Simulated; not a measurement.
**F2GeH6Si2: single points with varied inputs**

Aim: run F2GeH6Si2 under a spread of inputs, and see what each costs and gives.

Program: an electronic-structure code, Gaussian basis. Level of theory: the settings change from run to run. These are calculated values, not measurements.

## Step 1: The geometry

The structure was relaxed beforehand with PBE0-D4 in a triple-zeta def2 set.

11 atoms, charge 0, spin multiplicity 1.

Atoms are counted from 1 here; the program's logs count them from 0.

Bond lengths: F1–Ge2 1.745 Å, Ge2–F3 1.745 Å, Ge2–Si4 2.396 Å, Ge2–Si5 2.396 Å, Si4–H6 1.485 Å, Si4–H7 1.485 Å, Si4–H8 1.483 Å, Si5–H9 1.485 Å, Si5–H10 1.483 Å, Si5–H11 1.485 Å. Angles: F1–Ge2–F3 103.2°, F1–Ge2–Si4 106.7°, F1–Ge2–Si5 106.7°, F3–Ge2–Si4 106.7°, F3–Ge2–Si5 106.7°, Si4–Ge2–Si5 124.9°, Ge2–Si4–H6 108.4°, Ge2–Si4–H7 108.4°, Ge2–Si4–H8 109.0°, H6–Si4–H7 109.7°, H6–Si4–H8 110.7°, H7–Si4–H8 110.7°, Ge2–Si5–H9 108.4°, Ge2–Si5–H10 109.0°, Ge2–Si5–H11 108.4°, H9–Si5–H10 110.7°, H9–Si5–H11 109.7°, H10–Si5–H11 110.7°.

Geometry (Å):

```
F     0.5641   -2.1494   -0.5077
Ge    0.2042   -0.6445    0.2990
F     0.4313   -1.0326    1.9850
Si   -2.1388   -0.2438   -0.0056
Si    1.9475    0.8887   -0.2951
H    -2.5099    0.9731    0.7602
H    -2.3922   -0.0205   -1.4515
H    -2.8965   -1.4210    0.4830
H     1.7417    2.1491    0.4625
H     3.2579    0.2828    0.0429
H     1.8561    1.1611   -1.7519
```

## Step 2: revPBE0/def2-SVPD

Set apart from the defaults: atoms shaken by 0.03 Å, D3(BJ) dispersion.

The input, in.yaml:

```yaml
crystal:
  periodic: [false, false, false]
  atoms:
    - {symbol: F, position_ang: [0.576676, -2.123446, -0.492557]}
    - {symbol: Ge, position_ang: [0.179002, -0.628312, 0.310166]}
    - {symbol: F, position_ang: [0.424268, -1.033743, 1.998199]}
    - {symbol: Si, position_ang: [-2.076208, -0.266437, -0.014390]}
    - {symbol: Si, position_ang: [1.956866, 0.895175, -0.294010]}
    - {symbol: H, position_ang: [-2.508751, 0.968972, 0.740754]}
    - {symbol: H, position_ang: [-2.413226, -0.091723, -1.444763]}
    - {symbol: H, position_ang: [-2.902695, -1.474954, 0.490587]}
    - {symbol: H, position_ang: [1.701541, 2.133172, 0.474408]}
    - {symbol: H, position_ang: [3.254890, 0.261304, -0.008771]}
    - {symbol: H, position_ang: [1.853588, 1.147967, -1.732034]}
basis:
  gaussian: {orbitals: def2-SVPD}
hamiltonian: {xc: {name: revPBE0}, dispersion: d3bj}
output: {forces: true}
```

The run is started by

```
$ dft run in.yaml --threads 4 --pin off --events-out ev --progress --plain --max-ram 11315MiB
```

Output (excerpt; [...] marks lines left out):

```text
Functional definition: revPBE0
  name "revPBE0"
  cite "Zhang & Yang, Phys. Rev. Lett. 80, 890 (1998) doi:10.1103/PhysRevLett.80.890"
  cite "Adamo & Barone, J. Chem. Phys. 110, 6158 (1999) doi:10.1063/1.478522"
  cite "Perdew, Burke & Ernzerhof, Phys. Rev. Lett. 77, 3865 (1996) doi:10.1103/PhysRevLett.77.3865"
[...]
1745 factors; integrals over basis functions are off by at most 9.3e-4 eV
[...]
mean field -77781.57039446 eV, -2858.4199897546 hartree, gradient 6.2e-5 eV, S^2 0.000000; 0 other end points of the search recorded, 0 dependent functions left out
[...]
reference -77781.57045033 eV, -2858.4199918077 hartree; 42, 42 occupied and 138, 138 virtual orbitals, 1745 factors
Total energy: -77782.07667158 eV, -2858.4385950956 hartree
Atom 0 at     0.576676    -2.123446    -0.492557 Å, force     0.086300    -0.627097    -0.339591 eV/Å
Atom 1 at     0.179002    -0.628312     0.310166 Å, force     1.195056     0.503221    -0.044324 eV/Å
Atom 2 at     0.424268    -1.033743     1.998199 Å, force    -0.028585    -0.042199     0.379779 eV/Å
Atom 3 at    -2.076208    -0.266437    -0.014390 Å, force    -1.964128    -0.350359     0.532981 eV/Å
Atom 4 at     1.956866     0.895175    -0.294010 Å, force    -0.502228    -0.306862     0.300724 eV/Å
Atom 5 at    -2.508751     0.968972     0.740754 Å, force     0.171134    -0.234420    -0.139598 eV/Å
Atom 6 at    -2.413226    -0.091723    -1.444763 Å, force     0.143126     0.086946    -0.264506 eV/Å
Atom 7 at    -2.902695    -1.474954     0.490587 Å, force     0.591241     0.667199    -0.200929 eV/Å
Atom 8 at     1.701541     2.133172     0.474408 Å, force     0.123559     0.231347     0.109714 eV/Å
Atom 9 at     3.254890     0.261304    -0.008771 Å, force     0.264719    -0.082855     0.195568 eV/Å
Atom 10 at     1.853588     1.147967    -1.732034 Å, force    -0.080195     0.155079    -0.529816 eV/Å
Dipole moment:    -0.132794     0.610160    -0.286876 e Å
```

Wall time 4.7 s (4 threads of Arm Neoverse V1, shared host); peak memory 0.6 GiB.

Largest force 2.065 eV/Å, dipole 3.30 D.

## Step 3: B3LYP5/aug-pcseg-2

Set apart from the defaults: multiplicity 3.

The input, in.yaml:

```yaml
crystal:
  periodic: [false, false, false]
  atoms:
    - {symbol: F, position_ang: [0.564050, -2.149425, -0.507742]}
    - {symbol: Ge, position_ang: [0.204174, -0.644539, 0.298968]}
    - {symbol: F, position_ang: [0.431275, -1.032554, 1.985039]}
    - {symbol: Si, position_ang: [-2.138817, -0.243781, -0.005575]}
    - {symbol: Si, position_ang: [1.947491, 0.888711, -0.295079]}
    - {symbol: H, position_ang: [-2.509872, 0.973078, 0.760184]}
    - {symbol: H, position_ang: [-2.392197, -0.020526, -1.451521]}
    - {symbol: H, position_ang: [-2.896541, -1.420987, 0.482988]}
    - {symbol: H, position_ang: [1.741705, 2.149072, 0.462508]}
    - {symbol: H, position_ang: [3.257938, 0.282785, 0.042915]}
    - {symbol: H, position_ang: [1.856093, 1.161066, -1.751886]}
basis:
  gaussian: {orbitals: aug-pcseg-2}
magnetization: {spin_polarized: true, initial_magnetization: 2}
hamiltonian: {xc: {name: B3LYP5}}
output: {forces: true}
```

Same command.

Output (excerpt; [...] marks lines left out):

```text
Functional definition: B3LYP5
  name "B3LYP5"
  cite "Stephens, Devlin, Chabalowski & Frisch, J. Phys. Chem. 98, 11623 (1994) doi:10.1021/j100096a001"
  cite "Becke, Phys. Rev. A 38, 3098 (1988) doi:10.1103/PhysRevA.38.3098"
  cite "Lee, Yang & Parr, Phys. Rev. B 37, 785 (1988) doi:10.1103/PhysRevB.37.785"
  cite "Vosko, Wilk & Nusair, Can. J. Phys. 58, 1200 (1980) doi:10.1139/p80-159"
[...]
1913 factors; their error is unknown
[...]
mean field -77800.47155355 eV, -2859.1145945393 hartree, gradient 8.8e-6 eV, S^2 2.004724; 6 other end points of the search recorded, 0 dependent functions left out
[...]
reference -77800.47198780 eV, -2859.1146104977 hartree; 43, 41 occupied and 346, 348 virtual orbitals, 1913 factors
Total energy: -77800.47198780 eV, -2859.1146104977 hartree
Atom 0 at     0.564050    -2.149425    -0.507742 Å, force    -0.019930    -0.006650    -0.308631 eV/Å
Atom 1 at     0.204174    -0.644539     0.298968 Å, force    -0.074142     0.239737    -0.106043 eV/Å
Atom 2 at     0.431275    -1.032554     1.985039 Å, force    -0.047801     0.224414     0.204997 eV/Å
Atom 3 at    -2.138817    -0.243781    -0.005575 Å, force    -1.294890    -0.083195    -0.033938 eV/Å
Atom 4 at     1.947491     0.888711    -0.295079 Å, force     1.137365     0.591097    -0.205855 eV/Å
Atom 5 at    -2.509872     0.973078     0.760184 Å, force     0.362792    -0.155665     0.093115 eV/Å
Atom 6 at    -2.392197    -0.020526    -1.451521 Å, force     0.363833    -0.156935     0.086487 eV/Å
Atom 7 at    -2.896541    -1.420987     0.482988 Å, force    -0.598805    -0.175661     0.047871 eV/Å
Atom 8 at     1.741705     2.149072     0.462508 Å, force    -0.216807    -0.315865     0.133403 eV/Å
Atom 9 at     3.257938     0.282785     0.042915 Å, force     0.604560     0.157225    -0.038788 eV/Å
Atom 10 at     1.856093     1.161066    -1.751886 Å, force    -0.216176    -0.318503     0.127384 eV/Å
Dipole moment:    -0.161337     0.520370    -0.241570 e Å
```

Run time: 2 min. Hardware: 4 threads of Arm Neoverse V1, shared host; peak memory 3.2 GiB.

Largest force 1.298 eV/Å, dipole 2.86 D, ⟨S²⟩ 2.005.

## Step 4: wB97M-V/cc-pVTZ

in.yaml, as its differences from that of step 3:

```diff
@@ -15,5 +15,4 @@
 basis:
-  gaussian: {orbitals: aug-pcseg-2}
-magnetization: {spin_polarized: true, initial_magnetization: 2}
-hamiltonian: {xc: {name: B3LYP5}}
+  gaussian: {orbitals: cc-pVTZ}
+hamiltonian: {xc: {name: wB97M-V}}
 output: {forces: true}
```

Launched as before.

Output (excerpt; [...] marks lines left out):

```text
Functional definition: wB97M-V
  name "wB97M-V"
  cite "Mardirossian & Head-Gordon, J. Chem. Phys. 144, 214110 (2016) doi:10.1063/1.4952647"
  cite "Becke, J. Chem. Phys. 107, 8554 (1997) doi:10.1063/1.475007"
  cite "Vydrov & Van Voorhis, J. Chem. Phys. 133, 244103 (2010) doi:10.1063/1.3521275"
  # Of w^i u^j: cxij and so on, Table III.
[...]
  gx(w, u) = 1 - cx + cx01*u + cx10*w
  gss(w, u) = css00 + css04*u^4 + css10*w + css20*w^2 + css43*w^4*u^3
  gos(w, u) = cos00 + cos10*w + (cos20 + cos21*u)*w^2 + (cos60 + cos61*u)*w^6
[...]
      + integral(e_c_pw_mod_opposite_spin*gos(b97_w_opposite, b97_u_opposite)) + vv10(b, c)
1627 factors; their error is unknown
354 factors; integrals over basis functions are off by at most 1.0e-5 eV
[...]
Atom 1 at     0.204174    -0.644539     0.298968 Å, force    -0.038577     0.124474    -0.057807 eV/Å
Atom 2 at     0.431275    -1.032554     1.985039 Å, force     0.002256    -0.004667     0.014308 eV/Å
Atom 3 at    -2.138817    -0.243781    -0.005575 Å, force    -0.010355    -0.008793     0.003369 eV/Å
Atom 4 at     1.947491     0.888711    -0.295079 Å, force     0.013769    -0.002084     0.001663 eV/Å
Atom 5 at    -2.509872     0.973078     0.760184 Å, force     0.031466    -0.101628    -0.063091 eV/Å
Atom 6 at    -2.392197    -0.020526    -1.451521 Å, force     0.021660    -0.019217     0.120257 eV/Å
Atom 7 at    -2.896541    -1.420987     0.482988 Å, force     0.069068     0.102930    -0.042586 eV/Å
Atom 8 at     1.741705     2.149072     0.462508 Å, force     0.016896    -0.105431    -0.062451 eV/Å
Atom 9 at     3.257938     0.282785     0.042915 Å, force    -0.116970     0.051598    -0.028996 eV/Å
Atom 10 at     1.856093     1.161066    -1.751886 Å, force     0.007481    -0.023535     0.121159 eV/Å
Dipole moment:    -0.168426     0.543116    -0.252305 e Å
```

It took 17 s on 4 threads of Arm Neoverse V1, shared host; peak memory 1.1 GiB.

Largest force 0.143 eV/Å, dipole 2.99 D.

## Step 5: rPW86-PBE/cc-pVDZ

Options: a grid of angular degree 23, finite nuclei.

in.yaml, as its differences from that of step 4:

```diff
@@ -15,4 +15,4 @@
 basis:
-  gaussian: {orbitals: cc-pVTZ}
-hamiltonian: {xc: {name: wB97M-V}}
+  gaussian: {orbitals: cc-pVDZ, final_grid: {core_spheres: 8, valence_spheres: 7, degree: 23}, nuclear_model: gaussian}
+hamiltonian: {xc: {name: rPW86-PBE}}
 output: {forces: true}
```

Launched as before.

Output (excerpt; [...] marks lines left out):

```text
Functional definition: rPW86-PBE
  name "rPW86-PBE"
  cite "Murray, Lee & Langreth, J. Chem. Theory Comput. 5, 2754 (2009) doi:10.1021/ct900365q"
  cite "Perdew, Burke & Ernzerhof, Phys. Rev. Lett. 77, 3865 (1996) doi:10.1103/PhysRevLett.77.3865"
  parent pbe
[...]
1471 factors; their error is unknown
[...]
mean field -77852.90679632 eV, -2861.0415541692 hartree, gradient 2.7e-5 eV, S^2 0.000000; 0 other end points of the search recorded, 0 dependent functions left out
[...]
reference -77852.90689064 eV, -2861.0415576353 hartree; 42, 42 occupied and 79, 79 virtual orbitals, 1471 factors
Total energy: -77852.90689064 eV, -2861.0415576353 hartree
Atom 0 at     0.564050    -2.149425    -0.507742 Å, force     0.287284    -1.207751    -0.667630 eV/Å
Atom 1 at     0.204174    -0.644539     0.298968 Å, force    -0.379572     1.224062    -0.568599 eV/Å
Atom 2 at     0.431275    -1.032554     1.985039 Å, force     0.179058    -0.296474     1.366396 eV/Å
Atom 3 at    -2.138817    -0.243781    -0.005575 Å, force     0.084818     0.011943    -0.000806 eV/Å
Atom 4 at     1.947491     0.888711    -0.295079 Å, force    -0.078171    -0.033211     0.010705 eV/Å
Atom 5 at    -2.509872     0.973078     0.760184 Å, force    -0.117388     0.274158     0.175326 eV/Å
Atom 6 at    -2.392197    -0.020526    -1.451521 Å, force    -0.090499     0.046933    -0.330588 eV/Å
Atom 7 at    -2.896541    -1.420987     0.482988 Å, force    -0.193469    -0.268702     0.110376 eV/Å
Atom 8 at     1.741705     2.149072     0.462508 Å, force    -0.017349     0.301400     0.168921 eV/Å
Atom 9 at     3.257938     0.282785     0.042915 Å, force     0.316352    -0.127749     0.073458 eV/Å
Atom 10 at     1.856093     1.161066    -1.751886 Å, force     0.008936     0.075389    -0.337559 eV/Å
Dipole moment:    -0.147188     0.474629    -0.220492 e Å
```

It took 1.1 s on 4 threads of Arm Neoverse V1, shared host.

Largest force 1.410 eV/Å, dipole 2.61 D.

## Step 6: wB97X-V/STO-3G

This run has unrestricted orbitals, relativity set to none.

in.yaml, as its differences from that of step 5:

```diff
@@ -15,4 +15,5 @@
 basis:
-  gaussian: {orbitals: cc-pVDZ, final_grid: {core_spheres: 8, valence_spheres: 7, degree: 23}, nuclear_model: gaussian}
-hamiltonian: {xc: {name: rPW86-PBE}}
+  gaussian: {orbitals: STO-3G}
+magnetization: {spin_polarized: true, initial_magnetization: 0}
+hamiltonian: {xc: {name: wB97X-V}, pseudopotentials: {relativity: none}}
 output: {forces: true}
```

Same command.

Output (excerpt; [...] marks lines left out):

```text
Functional definition: wB97X-V
  name "wB97X-V"
  cite "Mardirossian & Head-Gordon, Phys. Chem. Chem. Phys. 16, 9904 (2014) doi:10.1039/C3CP54374A"
  cite "Becke, J. Chem. Phys. 107, 8554 (1997) doi:10.1063/1.475007"
  cite "Vydrov & Van Voorhis, J. Chem. Phys. 133, 244103 (2010) doi:10.1063/1.3521275"
[...]
      + integral(e_c_pw_opposite_spin*poly(b97_u_opposite, cos0, cos1)) + vv10(b, c)
598 factors; integrals over basis functions are off by at most 4.4e-5 eV
214 factors; integrals over basis functions are off by at most 3.0e-6 eV
[...]
mean field -76884.89081322 eV, -2825.4676229350 hartree, gradient 7.0e-5 eV, S^2 0.000000; 0 other end points of the search recorded, 0 dependent functions left out
[...]
reference -76884.89081186 eV, -2825.4676228852 hartree; 42, 42 occupied and 10, 10 virtual orbitals, 598 factors
Total energy: -76884.89081186 eV, -2825.4676228852 hartree
[...]
Atom 1 at     0.204174    -0.644539     0.298968 Å, force     0.090646    -0.292247     0.135696 eV/Å
Atom 2 at     0.431275    -1.032554     1.985039 Å, force    -0.110200     0.096384    -1.175081 eV/Å
Atom 3 at    -2.138817    -0.243781    -0.005575 Å, force     0.915010     0.165692    -0.025484 eV/Å
Atom 4 at     1.947491     0.888711    -0.295079 Å, force    -0.864750    -0.327573     0.100607 eV/Å
Atom 5 at    -2.509872     0.973078     0.760184 Å, force     0.068226    -0.928974    -0.603248 eV/Å
Atom 6 at    -2.392197    -0.020526    -1.451521 Å, force    -0.022356    -0.165063     1.097132 eV/Å
Atom 7 at    -2.896541    -1.420987     0.482988 Å, force     0.404745     0.905557    -0.385334 eV/Å
Atom 8 at     1.741705     2.149072     0.462508 Å, force     0.337186    -0.852616    -0.625033 eV/Å
Atom 9 at     3.257938     0.282785     0.042915 Å, force    -0.858125     0.557080    -0.292748 eV/Å
Atom 10 at     1.856093     1.161066    -1.751886 Å, force     0.249310    -0.092972     1.077422 eV/Å
Dipole moment:    -0.080105     0.258301    -0.119973 e Å
```

It took 5.5 s on 4 threads of Arm Neoverse V1, shared host; peak memory 0.37 GiB.

Largest force 1.184 eV/Å, dipole 1.42 D, ⟨S²⟩ 0.000.

## Step 7: PBE0-DH/def2-mTZVP

Options: charge +1, multiplicity 2, atoms shaken by 0.08 Å, density fitting with cc-pVTZ-jkfit, a grid of angular degree 23.

The input, in.yaml:

```yaml
crystal:
  periodic: [false, false, false]
  atoms:
    - {symbol: F, position_ang: [0.562457, -2.008551, -0.613361]}
    - {symbol: Ge, position_ang: [0.164065, -0.533540, 0.338594]}
    - {symbol: F, position_ang: [0.464774, -1.005507, 1.956771]}
    - {symbol: Si, position_ang: [-2.133536, -0.321956, -0.091650]}
    - {symbol: Si, position_ang: [2.003276, 0.989715, -0.268823]}
    - {symbol: H, position_ang: [-2.463285, 1.039120, 0.697117]}
    - {symbol: H, position_ang: [-2.460103, 0.040003, -1.418269]}
    - {symbol: H, position_ang: [-2.907663, -1.344223, 0.538271]}
    - {symbol: H, position_ang: [1.692754, 2.111559, 0.510787]}
    - {symbol: H, position_ang: [3.261601, 0.281993, -0.061252]}
    - {symbol: H, position_ang: [1.995955, 1.240385, -1.806802]}
basis:
  gaussian: {orbitals: def2-mTZVP, fitting: {mean_field: cc-pVTZ-jkfit}, final_grid: {core_spheres: 8, valence_spheres: 7, degree: 23}}
total_charge: 1
magnetization: {spin_polarized: true, initial_magnetization: 1}
hamiltonian: {xc: {name: PBE0-DH}}
output: {forces: true}
```

Same command.

Output (excerpt; [...] marks lines left out):

```text
Functional definition: PBE0-DH
  name "PBE0-DH"
  cite "Brémond & Adamo, J. Chem. Phys. 135, 024106 (2011) doi:10.1063/1.3604569"
  cite "Perdew, Burke & Ernzerhof, Phys. Rev. Lett. 77, 3865 (1996) doi:10.1103/PhysRevLett.77.3865"
[...]
787 factors; integrals over basis functions are off by at most 1.7e-1 eV
[...]
mean field -77771.47564229 eV, -2858.0490144547 hartree, gradient 4.4e-6 eV, S^2 0.761826; 1 other end points of the search recorded, 0 dependent functions left out
21 core orbitals not correlated: weight in the atoms' cores, before any rotation towards them, 1.000 or more for the frozen orbitals, at most 0.000 for the correlated occupied ones
reference -77771.47566094 eV, -2858.0490151399 hartree; 21, 20 occupied and 94, 95 virtual orbitals, 787 factors
second order -26.03356175 eV of doubles, -0.00000000 eV of singles
[...]
Atom 1 at     0.164065    -0.533540     0.338594 Å, force     1.457667    -3.189610    -0.343073 eV/Å
Atom 2 at     0.464774    -1.005507     1.956771 Å, force    -0.109210     0.323895    -0.446003 eV/Å
Atom 3 at    -2.133536    -0.321956    -0.091650 Å, force    -2.241661     3.252976     1.552022 eV/Å
Atom 4 at     2.003276     0.989715    -0.268823 Å, force     1.374668     0.117086    -3.143137 eV/Å
Atom 5 at    -2.463285     1.039120     0.697117 Å, force     0.769025    -1.474388    -0.607092 eV/Å
Atom 6 at    -2.460103     0.040003    -1.418269 Å, force     0.226877    -0.156732    -1.475271 eV/Å
Atom 7 at    -2.907663    -1.344223     0.538271 Å, force     0.035206    -1.149098     0.331488 eV/Å
Atom 8 at     1.692754     2.111559     0.510787 Å, force    -0.483633     1.172598     1.079796 eV/Å
Atom 9 at     3.261601     0.281993    -0.061252 Å, force    -0.016290    -0.471811     0.636203 eV/Å
Atom 10 at     1.995955     1.240385    -1.806802 Å, force    -0.596606    -0.256036     1.315269 eV/Å
Dipole moment:    -0.182402     0.979143    -0.378087 e Å
```

Run time: 9 s. Hardware: 4 threads of Arm Neoverse V1, shared host; peak memory 0.46 GiB.

Largest force 4.244 eV/Å, ⟨S²⟩ 0.762.

## Step 8: wB97X/def2-TZVP

This run has high accuracy.

The input, in.yaml:

```yaml
crystal:
  periodic: [false, false, false]
  atoms:
    - {symbol: F, position_ang: [0.564050, -2.149425, -0.507742]}
    - {symbol: Ge, position_ang: [0.204174, -0.644539, 0.298968]}
    - {symbol: F, position_ang: [0.431275, -1.032554, 1.985039]}
    - {symbol: Si, position_ang: [-2.138817, -0.243781, -0.005575]}
    - {symbol: Si, position_ang: [1.947491, 0.888711, -0.295079]}
    - {symbol: H, position_ang: [-2.509872, 0.973078, 0.760184]}
    - {symbol: H, position_ang: [-2.392197, -0.020526, -1.451521]}
    - {symbol: H, position_ang: [-2.896541, -1.420987, 0.482988]}
    - {symbol: H, position_ang: [1.741705, 2.149072, 0.462508]}
    - {symbol: H, position_ang: [3.257938, 0.282785, 0.042915]}
    - {symbol: H, position_ang: [1.856093, 1.161066, -1.751886]}
basis:
  gaussian: {orbitals: def2-TZVP}
hamiltonian: {xc: {name: wB97X}}
accuracy: high
```

Same command.

Output (excerpt; [...] marks lines left out):

```text
Functional definition: wB97X
  name "wB97X"
  cite "Chai & Head-Gordon, J. Chem. Phys. 128, 084106 (2008) doi:10.1063/1.2834918"
  cite "Becke, J. Chem. Phys. 107, 8554 (1997) doi:10.1063/1.475007"
[...]
  # The coefficients of nought are those of the uniform gas.
[...]
      + exact_x_lr(omega)
[...]
      + integral(e_c_pw_opposite_spin*poly(b97_u_opposite, 1, cos1, cos2, cos3, cos4))
3900 factors; integrals over basis functions are off by at most 3.1e-8 eV
576 factors; integrals over basis functions are off by at most 2.2e-9 eV
[...]
mean field -77810.05063858 eV, -2859.4666194213 hartree, gradient 5.2e-8 eV, S^2 0.000000; 0 other end points of the search recorded, 0 dependent functions left out
reference -77810.05063433 eV, -2859.4666192650 hartree; 42, 42 occupied and 178, 178 virtual orbitals, 3900 factors
Total energy: -77810.05063433 eV, -2859.4666192650 hartree
```

Run time: 34 s. Hardware: 4 threads of Arm Neoverse V1, shared host; peak memory 2 GiB.

(Part 1 of 2 ends here.)
